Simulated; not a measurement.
# SnO2: single points about a listed cell

A set of self-consistent runs on SnO2 under swapped elements, distortions that keep the symmetry, to map its energy surface near the listed cell.

Program: an electronic-structure code. Level of theory: DFT PBE, scalar-relativistic, plane waves, PAW. These are calculated values, not measurements.

### 1 The starting structure

The structure is trigonal, space group R-3m (No. 166). Conventional cell: a = 3.234 Å, b = 3.234 Å, c = 14.402 Å, α = 90.00°, β = 90.00°, γ = 120.00°. Sn (site symmetry -3m) has 6 O at 2.13 Å as nearest neighbours. Around O (site symmetry 3m) lie 3 Sn at 2.13 Å.

As a file:

```xyz
3
Lattice="1.6171 0.9336 4.8006 -1.6171 0.9336 4.8006 0.0000 -1.8673 4.8006" Properties=species:S:1:pos:R:3 pbc="T T T"
Sn    0.0000    0.0000    7.2009
O     0.0000    0.0000    3.4157
O     0.0000    0.0000   10.9861
```

The structure comes from the Materials Project (structure only).

### 2 Substitution of an element, cell strained: Sn → Pb, probe on a coarse mesh

Against the listed cell: Pb takes all sites of Sn, and lengths are scaled by 1.015 as a first guess of the size; strain xx, yy, zz, yz, xz, xy = +0.7, +0.7, +0.7, +0.0, +0.0, +0.0 %.

Contents of input.yaml:

```yaml
crystal:
  lattice:
    - [1.6536993842, 0.9547637847, 4.909264112]
    - [-1.6536993842, 0.9547637847, 4.909264112]
    - [0.0, -1.9095275693, 4.909264112]
  atoms:
    - { symbol: Pb, position: [0.5, 0.5, 0.5] }
    - { symbol: O, position: [0.23717, 0.23717, 0.23717] }
    - { symbol: O, position: [0.76283, 0.76283, 0.76283] }
basis:
  ecutwfc: 420
kpoints:
  mp_grid: { grid: [6, 6, 6] }
hamiltonian:
  xc: pbe
scf:
  occupations: { method: gaussian, width: 0.1 }
output:
  forces: true
  stress: true
  eigenvalues: true
```

Run with:

```sh
dft run input.yaml --threads 1 --pin off --max-ram 1331MiB --backend cpu --events-out ev --progress --plain --runs-dir out
```

The log of the run (excerpt; [...] marks lines left out):

```text
Warning: RAYON_NUM_THREADS=1 ignored (pool sized by the plan → 1); use --threads N
[...]
Pseudopotentials: kind: paw
Pseudopotential: Pb, paw, valence charge 14, recommended cutoff 420 eV (normal), Pb.paw
Pseudopotential: O, paw, valence charge 6, recommended cutoff 420 eV (normal), O.paw
Functional definition: PBE
[...]
Crystal: 3 atoms, lattice volume = 46.507 Å³
Basis set: ecut = 420 eV, 935 PW (Γ), FFT grids on a1−a3, a2−a3, a3, exchange–correlation on 48×48×72 points (8 copies of the dense FFT grid, shifted against one another)
Bands: 17, of which v1, the nominal top of the filled ones, is band 13 counted from 1 (12 counted from 0)
Symmetry: 12 space group operations
Space group: R-3m (ITA 166), of the structure as read, at distance tolerance 3.6e-5 Å
k-points: 32 of 216
[...]
SCF iter   1: F=—  HF=-13038.316711 eV  |F-HF|=—  |Δ(HF+E_count)|=         —  Δρ=1.34e-3  dr2=3.02e-4  ethr=1.77e-3  ⟨swp⟩=6.2  Hψ=3026  notcnv=0
[...]
SCF iter   6: F=-13038.317773 eV  HF=-13038.317773 eV  |F-HF|=9.28e-10  |Δ(HF+E_count)|=   1.49e-7  Δρ=3.88e-6  dr2=5.74e-9  ethr=3.85e-10  ⟨swp⟩=7.2  Hψ=2920  notcnv=0
[...]
SCF converged after 6 iterations
Free energy (F): -13038.317773 eV
[...]
E sigma→0 (E₀):  -13038.317773 eV
Fermi energy:    6.838923 eV
[...]
--- Forces (eV/Å), atoms counted from 1 ---
  atom   1  Pb    -0.00000000     0.00000000     0.00000000
  atom   2  O     -0.00000000     0.00000000     0.82850404
  atom   3  O      0.00000000    -0.00000000    -0.82850404
[...]
--- Stress (GPa, compression-positive) ---
       14.541928       0.000000       0.000000
        0.000000      14.541928      -0.000000
        0.000000      -0.000000       5.798168
  P = ⅓ Tr σ = 11.6273 GPa (116.273 kbar)
--- Band table (eV; the first three rows and the last of 32) ---
  k-point 0: bands = ["-12.0991", "-9.8945", "-9.0252", "-9.0252", "-8.6260", "-8.5583", "-8.5583", "1.7535", "4.9250", "4.9250", "5.9127", "5.9127", "5.9688", "7.3351", "11.9330", "17.0668", "17.4441"]
[...]
```

Wall time 3.3 s (1 thread of an x86-64 CPU, shared host); peak memory 0.33 GiB.

### 3 Substitution of an element, cell strained: Sn → Pb

input.yaml: that of step 2 with these lines changed.

```diff
@@ -12,3 +12,3 @@
 kpoints:
-  mp_grid: { grid: [6, 6, 6] }
+  mp_grid: { grid: [9, 9, 9] }
 hamiltonian:
@@ -16,3 +16,3 @@
 scf:
-  occupations: { method: gaussian, width: 0.1 }
+  occupations: { method: gaussian, width: 0.02 }
 output:
```

Run with:

```sh
dft run input.yaml --threads 1 --pin off --max-ram 1331MiB --backend cpu --events-out ev --progress --plain --runs-dir out
```

The log of the run (excerpt; [...] marks lines left out):

```text
Warning: RAYON_NUM_THREADS=1 ignored (pool sized by the plan → 1); use --threads N
[...]
[... 4 set-up lines as earlier in the session ...]
[...]
Crystal: 3 atoms, lattice volume = 46.507 Å³
Basis set: ecut = 420 eV, 935 PW (Γ), FFT grids on a1−a3, a2−a3, a3, exchange–correlation on 48×48×72 points (8 copies of the dense FFT grid, shifted against one another)
Bands: 17, of which v1, the nominal top of the filled ones, is band 13 counted from 1 (12 counted from 0)
[... 2 set-up lines as earlier in the session ...]
k-points: 85 of 729
[...]
SCF iter   1: F=—  HF=-13038.317116 eV  |F-HF|=—  |Δ(HF+E_count)|=         —  Δρ=1.32e-3  dr2=2.99e-4  ethr=1.77e-3  ⟨swp⟩=6.8  Hψ=8397  notcnv=0
[...]
SCF iter   6: F=-13038.318199 eV  HF=-13038.318199 eV  |F-HF|=2.59e-9  |Δ(HF+E_count)|=   1.50e-7  Δρ=4.41e-6  dr2=7.43e-9  ethr=3.85e-10  ⟨swp⟩=7.2  Hψ=7413  notcnv=0
[...]
SCF converged after 6 iterations
Free energy (F): -13038.318199 eV
[...]
E sigma→0 (E₀):  -13038.318199 eV
Fermi energy:    6.827652 eV
[...]
--- Forces (eV/Å), atoms counted from 1 ---
  atom   1  Pb    -0.00000000    -0.00000000     0.00000000
  atom   2  O     -0.00000000     0.00000000     0.82868698
  atom   3  O      0.00000000    -0.00000000    -0.82868698
[...]
--- Stress (GPa, compression-positive) ---
       14.540217       0.000000       0.000000
        0.000000      14.540217      -0.000000
        0.000000      -0.000000       5.797243
  P = ⅓ Tr σ = 11.6259 GPa (116.259 kbar)
--- Band table (eV; the first three rows and the last of 85) ---
  k-point 0: bands = ["-12.0995", "-9.8951", "-9.0254", "-9.0254", "-8.6261", "-8.5584", "-8.5584", "1.7532", "4.9244", "4.9244", "5.9121", "5.9121", "5.9684", "7.3349", "11.9328", "17.0666", "17.4438"]
[...]
```

Wall time 5.7 s (1 thread of an x86-64 CPU, shared host); peak memory 0.37 GiB.

### 4 Strain and moves within the space group

Against the listed cell: strain xx, yy, zz, yz, xz, xy = -0.1, -0.1, -3.1, +0.0, +0.0, +0.0 %; atoms moved by 0.06 Å root mean square, at most 0.07 Å.

Contents of input.yaml:

```yaml
crystal:
  lattice:
    - [1.6150555379, 0.9324527496, 4.6505260598]
    - [-1.6150555379, 0.9324527496, 4.6505260598]
    - [0.0, -1.8649054992, 4.6505260598]
  atoms:
    - { symbol: Sn, position: [0.5, 0.5, 0.5] }
    - { symbol: O, position: [0.2320675263, 0.2320675263, 0.2320675263] }
    - { symbol: O, position: [0.7679324737, 0.7679324737, 0.7679324737] }
basis:
  ecutwfc: 420
kpoints:
  mp_grid: { grid: [12, 12, 12] }
hamiltonian:
  xc: pbe
scf:
  occupations: { method: gaussian, width: 0.02 }
output:
  forces: true
  stress: true
  eigenvalues: true
  populations: true
```

Run with:

```sh
dft run input.yaml --threads 1 --pin off --max-ram 1331MiB --backend cpu --events-out ev --progress --plain --runs-dir out
```

The log of the run (excerpt; [...] marks lines left out):

```text
Warning: RAYON_NUM_THREADS=1 ignored (pool sized by the plan → 1); use --threads N
[...]
[... 1 set-up line as earlier in the session ...]
Pseudopotential: Sn, paw, valence charge 14, recommended cutoff 420 eV (normal), Sn.paw
[... 2 set-up lines as earlier in the session ...]
[...]
Crystal: 3 atoms, lattice volume = 42.021 Å³
Basis set: ecut = 420 eV, 843 PW (Γ), FFT grids on a1−a3, a2−a3, a3, exchange–correlation on 48×48×72 points (8 copies of the dense FFT grid, shifted against one another)
Bands: 17, of which v1, the nominal top of the filled ones, is band 13 counted from 1 (12 counted from 0)
[... 1 set-up line as earlier in the session ...]
Space group: R-3m (ITA 166), of the structure as read, at distance tolerance 3.5e-5 Å
k-points: 189 of 1728
[...]
SCF converged after 6 iterations
Free energy (F): -7158.413103 eV
[...]
E sigma→0 (E₀):  -7158.413103 eV
Fermi energy:    7.669939 eV
[...]
--- Forces (eV/Å), atoms counted from 1 ---
  atom   1  Sn     0.00000000    -0.00000000     0.00000000
  atom   2  O      0.00000000    -0.00000000     1.33031700
  atom   3  O     -0.00000000     0.00000000    -1.33031700
[...]
--- Stress (GPa, compression-positive) ---
        9.096372       0.000000       0.000000
        0.000000       9.096372       0.000000
        0.000000      -0.000000       9.202502
  P = ⅓ Tr σ = 9.1317 GPa (91.317 kbar)
--- Band table (eV; the first three rows and the last of 189) ---
  k-point 0: bands = ["-13.5530", "-13.1438", "-13.1438", "-12.9152", "-12.9152", "-11.5253", "-9.5245", "3.1495", "5.1272", "5.1272", "5.5157", "5.5157", "6.2961", "8.7278", "12.6519", "17.8378", "17.8378"]
[...]
--- Löwdin populations: 3 sites ---
  site symbol       q [e]
     0     Sn     12.2675
     1      O      6.7939
     2      O      6.7939
  spilling = 0.005570 (of n_electrons = 26.000000)
```

It took 15 s on 1 thread of an x86-64 CPU, shared host; peak memory 0.41 GiB.

By site:

```csv
atom,Löwdin electrons
Sn1,12.27
O2,6.79
O3,6.79
```

### 5 A distortion that keeps the symmetry

What differs from the listed cell: strain xx, yy, zz, yz, xz, xy = +1.1, +1.1, -1.9, +0.0, +0.0, +0.0 %; atoms moved by 0.10 Å root mean square, at most 0.12 Å.

Contents of input.yaml:

```yaml
crystal:
  lattice:
    - [1.6350104665, 0.943973733, 4.7097653723]
    - [-1.6350104665, 0.943973733, 4.7097653723]
    - [0.0, -1.887947466, 4.7097653723]
  atoms:
    - { symbol: Sn, position: [0.5, 0.5, 0.5] }
    - { symbol: O, position: [0.2286658772, 0.2286658772, 0.2286658772] }
    - { symbol: O, position: [0.7713341228, 0.7713341228, 0.7713341228] }
basis:
  ecutwfc: 420
kpoints:
  mp_grid: { grid: [12, 12, 12] }
hamiltonian:
  xc: pbe
scf:
  occupations: { method: gaussian, width: 0.02 }
output:
  forces: true
  stress: true
  eigenvalues: true
  write_density: true
  write_potential: true
  elf: true
  volumetric_format: npy
```

Run with:

```sh
dft run input.yaml --threads 1 --pin off --max-ram 1331MiB --backend cpu --events-out ev --progress --plain --runs-dir out
```

The log of the run:

```text
Warning: RAYON_NUM_THREADS=1 ignored (pool sized by the plan → 1); use --threads N
basis.fft_grid_basis auto: the FFT boxes are laid along the combinations [[1, -1, 0], [0, 1, 0], [0, -1, 1]] of the cell's own vectors, 3.270, 5.074 and 3.270 Å long. The dense box has 24×36×24 points. Along the cell's own vectors, as sized, it would have 36×36×36, 2.25 times as many. Of the 12 symmetry operations that the crystal satisfies within crystal.symmetry.tolerance (time reversal apart; of a slab, those that keep its plane) the dense box along the cell's own vectors carries 12, and the one as laid loses 8 of those. basis.fft_grid_basis: typed keeps the cell's own vectors: state it where this run's energies or levels are differenced outside the engine with another run's, or held beside a run that keeps those vectors. Those combinations have planes normal to reciprocal vector 3, as the cell's own vectors have. Each planar average written beside output.write_density, output.write_potential has a row for each plane of the box: 24. The volumetric files lie along those combinations, not along the cell's own vectors: a cube or XSF file states them, and fields.json those of NumPy files.
Engine: dft, x86_64-unknown-linux-gnu
[... 4 set-up lines as earlier in the session ...]
  parameter kappa = 0.804
  parameter beta = 0.06672455060314922
  exchange = pbe_x(kappa = kappa, mu = beta*pi^2/3)
  correlation = pbe_c(beta = beta)
Crystal: 3 atoms, lattice volume = 43.615 Å³
Basis set: ecut = 420 eV, 861 PW (Γ), FFT grids on a1−a2, a2, −a2+a3, exchange–correlation on 48×72×48 points (8 copies of the dense FFT grid, shifted against one another)
Bands: 17, of which v1, the nominal top of the filled ones, is band 13 counted from 1 (12 counted from 0)
[... 2 set-up lines as earlier in the session ...]
k-points: 189 of 1728
Non-local potential: Sn, projectors of the file, l = 0: 2, l = 1: 2, l = 2: 2, l = 3: 2
Non-local potential: O, projectors of the file, l = 0: 2, l = 1: 2, l = 2: 1
PAW form: soft (Blöchl's): semilocal exchange-correlation on the pseudo side does not see the compensation charge
PAW one-centre angular grid: Sn, 590 points (default); XC on 64 Gauss nodes
PAW one-centre angular grid: O, 110 points (default); XC on 64 Gauss nodes
Initial density: superposition of atomic densities (neutral atoms: chi_scale 0, normalization atom), corrected by the library's trained network
Initial wavefunctions: pseudopotential atomic-orbital guess
Functional: x = pbe(κ = 0.804, μ = 0.2195149727645171), c = pbe(β = 0.06672455060314922)
SCF iter   1: F=—  HF=-7158.356408 eV  |F-HF|=—  |Δ(HF+E_count)|=         —  Δρ=1.77e-3  dr2=7.53e-4  ethr=1.77e-3  ⟨swp⟩=6.1  Hψ=17585  notcnv=0
preconditioner: auto → none  [insulator: Δε(μ)=1.925 eV  Ē_g=19.875 eV  σ=0.020 eV  W_gap=1.00  n_scr=14 (ndim 8)  ℏωp=28.7 eV  f_vac=0.193  D(μ)=0.00/eV (n_scr^D=0)  ε∞_Penn≈3.1]
SCF iter   2: F=—  HF=-7158.356348 eV  |F-HF|=—  |Δ(HF+E_count)|=   5.93e-5  Δρ=7.58e-4  dr2=1.12e-4  ethr=2.90e-6  ⟨swp⟩=2.0  Hψ=7913  notcnv=0
SCF iter   3: F=—  HF=-7158.356553 eV  |F-HF|=—  |Δ(HF+E_count)|=   2.05e-4  Δρ=4.12e-4  dr2=4.35e-5  ethr=4.31e-7  ⟨swp⟩=2.0  Hψ=5051  notcnv=0
SCF iter   4: F=—  HF=-7158.356576 eV  |F-HF|=—  |Δ(HF+E_count)|=   2.32e-5  Δρ=8.77e-5  dr2=2.49e-6  ethr=1.67e-7  ⟨swp⟩=2.0  Hψ=4491  notcnv=0
iter 5 did not close the SCF: its close was put off for the readings that it lacked (scf_convergence_deferred on its scf_iter line)
SCF iter   5: F=-7158.356578 eV  HF=-7158.356578 eV  |F-HF|=1.85e-7  |Δ(HF+E_count)|=   1.69e-6  Δρ=1.79e-5  dr2=7.27e-8  ethr=9.58e-9  ⟨swp⟩=2.9  Hψ=5581  notcnv=0
SCF iter   6: F=-7158.356578 eV  HF=-7158.356578 eV  |F-HF|=9.81e-9  |Δ(HF+E_count)|=   1.96e-7  Δρ=3.85e-6  dr2=3.97e-9  ethr=2.79e-10  ⟨swp⟩=7.0  Hψ=21119  notcnv=0
SCF 1 converged in 6 iterations: F = -7158.356578 eV  dr2 = 3.97e-9
SCF converged after 6 iterations
Free energy (F): -7158.356578 eV
Harris-Foulkes:  -7158.356578 eV  (|F-HF|=9.81e-9)
Internal energy: -7158.356578 eV  (E = F + TS)
E sigma→0 (E₀):  -7158.356578 eV
Fermi energy:    7.135456 eV
--- Per-component energies (eV) ---
  E_band       = -132.433610
  E_kinetic    = 541.079269
  E_local      = -2099.971942  (includes V_loc(G=0)·N_el)
  E_nonlocal   = 66.983558
  E_hartree    = 1042.600569
  E_xc         = -527.483748
  E_vxc        = -281.878545  (∫ρ·V_xc dr)
  E_paw        = -4463.665957  (= ΣΔE_a)
  E_vpaw       = -443.851678  (= ΣTr[D̂ρ^β])
  E_aug_tail   = 0.004938  (compensation charges beyond the density's cutoff)
  E_ewald      = -1717.903267
  E_smearing   = -0.000000  (= −TS)
  E_closure    = 0.000000  (closes the sum)
  Σ components = -7158.356578   (vs F -7158.356578, Δ=0.00e0)
--- Forces (eV/Å), atoms counted from 1 ---
  atom   1  Sn    -0.00000000     0.00000000     0.00000000
  atom   2  O      0.00000000     0.00000000     1.54352846
  atom   3  O      0.00000000    -0.00000000    -1.54352846
  max |Σ_I F_I| component: 2.22e-16 eV/Å
--- Stress (GPa, compression-positive) ---
        6.011098       0.000000       0.000000
        0.000000       6.011098      -0.000000
        0.000000      -0.000000       9.492508
  P = ⅓ Tr σ = 7.1716 GPa (71.716 kbar)
--- Band table (eV; the first three rows and the last of 189) ---
  k-point 0: bands = ["-14.0455", "-13.6139", "-13.6139", "-13.4057", "-13.4057", "-11.9056", "-9.8689", "2.9388", "4.6333", "4.6333", "4.9655", "4.9655", "5.7247", "8.0934", "12.1861", "17.1595", "17.1595"]
  k-point 1: bands = ["-14.0063", "-13.6789", "-13.6007", "-13.4150", "-13.4044", "-11.8702", "-9.7630", "2.7713", "4.1582", "4.3357", "4.8671", "5.1641", "5.8815", "8.5579", "12.3720", "16.2318", "17.3605"]
  k-point 2: bands = ["-13.9539", "-13.7954", "-13.5691", "-13.4338", "-13.3959", "-11.7541", "-9.4992", "2.1385", "3.5749", "3.8611", "4.6060", "5.3782", "6.0388", "9.5642", "12.8442", "15.4032", "17.9105"]
  k-point 188: bands = ["-14.0449", "-13.6136", "-13.6136", "-13.4056", "-13.4056", "-11.8306", "-9.9738", "3.2846", "4.5861", "4.5861", "4.6990", "4.9969", "4.9969", "9.2896", "12.0202", "17.3550", "17.3550"]
```

Run time: 17 s. Hardware: 1 thread of an x86-64 CPU, shared host; peak memory 0.41 GiB.

The maps below are laid out on this run's own conventional cell (a, b, c = 3.270, 3.270, 14.129 Å).

Density in the ac plane at y = 0.000 (fractional), which holds Sn and O.

Ten even steps from '0' (0.01 e/Å³) to '9' (16.27 e/Å³):
```
000000
000000
000000
200000
310001
000000
000000
000000
100000
920002
100000
000000
000000
000000
310001
200000
000000
000000
000000
000000
```
Columns run along a and rows up along c, over one cell in 6 and 20 even steps from the bottom left corner. Atoms in the plane (fractional): Sn at (0.00, 0.50), O at (0.00, 0.23), O at (0.00, 0.77).

ELF in the same plane.

Ten even steps from '0' (0.00) to '9' (0.82):
```
002420
004640
421212
892229
894049
961016
000000
114641
223532
011111
223532
114641
000000
961016
894049
892229
421212
004640
002420
000000
```
Columns run along a and rows up along c, over one cell in 6 and 20 even steps from the bottom left corner. Atoms in the plane (fractional): Sn at (0.00, 0.50), O at (0.00, 0.23), O at (0.00, 0.77).

Both are smooth fields of the valence electrons: close to the nuclei they are not physical.

Maxima of ELF outside the ion cores: 0.88 beside O, off the lines to its neighbours, 0.6 Å from O; 0.83 in the shell around O, 0.6 Å from O.

### 6 Results

| step | case | energy (meV/atom) | pressure (GPa) | largest force (eV/Å) | gap on the mesh (eV) |
| --- | --- | --- | --- | --- | --- |
| 3 | substitution of an element, cell strained: Sn → Pb | n/a | 11.6 | 0.83 | 1.02 |
| 4 | strain and moves within the space group | +0.0 | 9.1 | 1.33 | 2.12 |
| 5 | a distortion that keeps the symmetry | +18.8 | 7.2 | 1.54 | 1.92 |

Energies are counted from step 4, with the smearing taken to zero. Other atoms or functionals have another zero of energy (n/a). 

Among the distorted cells of the listed formula and level the largest force, 1.54 eV/Å, comes in step 5, shared by 2 atoms. Among the distorted cells of the listed formula and level the gap runs from 1.92 eV to 2.12 eV. These runs have no spin-orbit coupling; with Pb it would split and shift bands.

The gaps are Kohn-Sham values of a semilocal functional, not quasiparticle or optical gaps.
